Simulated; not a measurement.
# The selenium atom (triplet): density functionals in def2-SVP, part 2 of 2

Gaussian basis; def2-SVP, all electrons in the functionals, frozen cores in the correlation of double hybrids and RPA. Earlier steps stand in the parts before.

**16. HSE06 (unrestricted)**

File in.yaml:

```yaml
crystal:
  periodic: [false, false, false]
  atoms:
    - {symbol: Se, position_ang: [0.000000, 0.000000, 0.000000]}
basis:
  gaussian: {orbitals: def2-SVP}
magnetization: {spin_polarized: true, initial_magnetization: 2}
hamiltonian: {xc: {name: HSE06}}
```

The run is started by

```sh
dft run in.yaml --threads 1 --pin off --events-out ev --progress --plain --max-ram 2393MiB
```

What it wrote (excerpt; [...] marks lines left out):

```text
Functional definition: HSE06
  name "HSE06"
  cite "Heyd, Scuseria & Ernzerhof, J. Chem. Phys. 118, 8207 (2003) doi:10.1063/1.1564060"
  cite "Krukau, Vydrov, Izmaylov & Scuseria, J. Chem. Phys. 125, 224106 (2006) doi:10.1063/1.2404663"
  cite "Heyd & Scuseria, J. Chem. Phys. 120, 7274 (2004) doi:10.1063/1.1668634"
  cite "Ernzerhof & Perdew, J. Chem. Phys. 109, 3313 (1998) doi:10.1063/1.476928"
  cite "Perdew, Burke & Ernzerhof, Phys. Rev. Lett. 77, 3865 (1996) doi:10.1103/PhysRevLett.77.3865"
  parent pbe
[...]
  # The whole range is PBE's own exchange, as in plane waves. The composition of these papers is wPBEh.
[...]
221 factors; integrals over basis functions are off by at most 1.3e-3 eV
26 factors; integrals over basis functions are off by at most 2.9e-7 eV
[...]
mean field -65332.20832630 eV, -2400.9143722302 hartree, gradient 2.7e-5 eV, S^2 2.002441; 1 other end points of the search recorded, 0 dependent functions left out
reference -65332.20834363 eV, -2400.9143728671 hartree; 18, 16 occupied and 14, 16 virtual orbitals, 221 factors
Total energy: -65332.20834363 eV, -2400.9143728671 hartree
```

Wall time 0.78 s (1 thread of Intel Xeon Platinum 8375C at 2.90GHz, shared host).

From the report: ⟨S²⟩ of the determinant 2.002 (pure triplet: 2.00).

**17. B2PLYP (unrestricted)**

Changes to in.yaml since step 16:

```diff
@@ -7,2 +7,3 @@
 magnetization: {spin_polarized: true, initial_magnetization: 2}
-hamiltonian: {xc: {name: HSE06}}
+hamiltonian: {xc: {name: B2PLYP}}
+correlation: {electrons: outside_noble_gas}
```

Launched as before.

What it wrote (excerpt; [...] marks lines left out):

```text
Functional definition: B2PLYP
  name "B2PLYP"
  cite "Grimme, J. Chem. Phys. 124, 034108 (2006) doi:10.1063/1.2148954"
  cite "Becke, Phys. Rev. A 38, 3098 (1988) doi:10.1103/PhysRevA.38.3098"
  cite "Lee, Yang & Parr, Phys. Rev. B 37, 785 (1988) doi:10.1103/PhysRevB.37.785"
[...]
221 factors; integrals over basis functions are off by at most 1.3e-3 eV
[...]
mean field -65327.71638332 eV, -2400.7492963704 hartree, gradient 6.6e-6 eV, S^2 2.003150; 0 other end points of the search recorded, 0 dependent functions left out
14 core orbitals not correlated: weight in the atoms' cores, before any rotation towards them, 1.000 or more for the frozen orbitals, at most 0.000 for the correlated occupied ones
reference -65327.71646587 eV, -2400.7492994040 hartree; 4, 2 occupied and 14, 16 virtual orbitals, 221 factors
second order -2.50253983 eV of doubles, -0.00000000 eV of singles
Total energy: -65328.39215162 eV, -2400.7741303975 hartree
```

Run time: 0.45 s. Hardware: 1 thread of Intel Xeon Platinum 8375C at 2.90GHz, shared host.

From the report: ⟨S²⟩ of the determinant 2.003 (pure triplet: 2.00).

**18. PBE-QIDH (unrestricted)**

Changes to in.yaml since step 17:

```diff
@@ -7,3 +7,3 @@
 magnetization: {spin_polarized: true, initial_magnetization: 2}
-hamiltonian: {xc: {name: B2PLYP}}
+hamiltonian: {xc: {name: PBE-QIDH}}
 correlation: {electrons: outside_noble_gas}
```

The command is unchanged.

What it wrote (excerpt; [...] marks lines left out):

```text
Functional definition: PBE-QIDH
  name "PBE-QIDH"
  cite "Brémond, Sancho-García, Pérez-Jiménez & Adamo, J. Chem. Phys. 141, 031101 (2014) doi:10.1063/1.4890314"
  cite "Perdew, Burke & Ernzerhof, Phys. Rev. Lett. 77, 3865 (1996) doi:10.1103/PhysRevLett.77.3865"
[...]
221 factors; integrals over basis functions are off by at most 1.3e-3 eV
[...]
mean field -65321.30467874 eV, -2400.5136705731 hartree, gradient 9.9e-7 eV, S^2 2.004522; 0 other end points of the search recorded, 0 dependent functions left out
14 core orbitals not correlated: weight in the atoms' cores, before any rotation towards them, 1.000 or more for the frozen orbitals, at most 0.000 for the correlated occupied ones
reference -65321.30468398 eV, -2400.5136707657 hartree; 4, 2 occupied and 14, 16 virtual orbitals, 221 factors
second order -2.31086198 eV of doubles, -0.00000000 eV of singles
Total energy: -65322.07497131 eV, -2400.5419783029 hartree
```

Run time: 0.48 s. Hardware: 1 thread of Intel Xeon Platinum 8375C at 2.90GHz, shared host.

From the report: ⟨S²⟩ of the determinant 2.005 (pure triplet: 2.00).

**19. RPA-PBE**

File in.yaml:

```yaml
crystal:
  periodic: [false, false, false]
  atoms:
    - {symbol: Se, position_ang: [0.000000, 0.000000, 0.000000]}
basis:
  gaussian: {orbitals: def2-SVP}
magnetization: {spin_polarized: true, initial_magnetization: 2}
hamiltonian: {xc: {name: PBE}}
correlation: {method: rpa, electrons: outside_noble_gas}
```

Launched as before.

What it wrote (excerpt; [...] marks lines left out):

```text
Functional definition: PBE
  name "PBE"
  cite "Perdew, Burke & Ernzerhof, Phys. Rev. Lett. 77, 3865 (1996) doi:10.1103/PhysRevLett.77.3865"
  parent pbe
[...]
221 factors; integrals over basis functions are off by at most 1.3e-3 eV
[...]
mean field -65329.91722211 eV, -2400.8301757042 hartree, gradient 5.1e-7 eV, S^2 2.001568; 3 other end points of the search recorded, 0 dependent functions left out
14 core orbitals not correlated: weight in the atoms' cores, before any rotation towards them, 1.000 or more for the frozen orbitals, at most 0.000 for the correlated occupied ones
reference -65294.26821632 eV, -2399.5200989051 hartree; 4, 2 occupied and 14, 16 virtual orbitals, 221 factors
Total energy: -65298.43043701 eV, -2399.6730576942 hartree
```

Wall time 0.69 s (1 thread of Intel Xeon Platinum 8375C at 2.90GHz, shared host).

From the report: ⟨S²⟩ of the determinant 2.002 (pure triplet: 2.00).

**20. Side by side**

| functional | energy (eV) | ⟨S²⟩ | time |
| --- | --- | --- | --- |
| SPW92 | -65246.0701 | 2.001 | 0.45 s |
| PBE | -65329.9172 | 2.002 | 0.42 s |
| BLYP | -65340.8588 | 2.001 | 0.93 s |
| revPBE | -65334.4642 | 2.002 | 0.54 s |
| r2SCAN | -65339.6555 | 2.003 | 1.1 s |
| B97M-V | -65328.0062 | 2.003 | 2.4 s |
| PBE0 | -65332.1161 | 2.002 | 0.36 s |
| B3LYP | -65340.8010 | 2.002 | 0.57 s |
| r2SCANh | -65339.6015 | 2.003 | 1.3 s |
| r2SCAN0 | -65339.5267 | 2.004 | 0.84 s |
| BHLYP | -65339.7098 | 2.003 | 0.39 s |
| CAM-B3LYP | -65343.2395 | 2.002 | 0.45 s |
| wB97X-V | -65333.7436 | 2.002 | 1.2 s |
| wB97M-V | -65336.2979 | 2.002 | 1.4 s |
| HSE06 | -65332.2083 | 2.002 | 0.78 s |
| B2PLYP | -65328.3922 | 2.003 | 0.45 s |
| PBE-QIDH | -65322.0750 | 2.005 | 0.48 s |
| RPA-PBE | -65298.4304 | 2.002 | 0.69 s |

Orbital levels of the runs that wrote orbitals: PBE HOMO -5.40, LUMO -5.21 eV; PBE0 HOMO -6.64, LUMO -4.08 eV; wB97M-V HOMO -8.82, LUMO -1.88 eV.

**21. Outcome**

The summary covers parts 1 to 2.

```
                quantity                      value
spread of total energies                    97.2 eV
       quickest, slowest  PBE0 0.36 s, B97M-V 2.4 s
```

What this shows: Total energies of different functionals can't be ranked; only differences within one functional count. These atomic energies are the zero for atomisation energies at the same level.
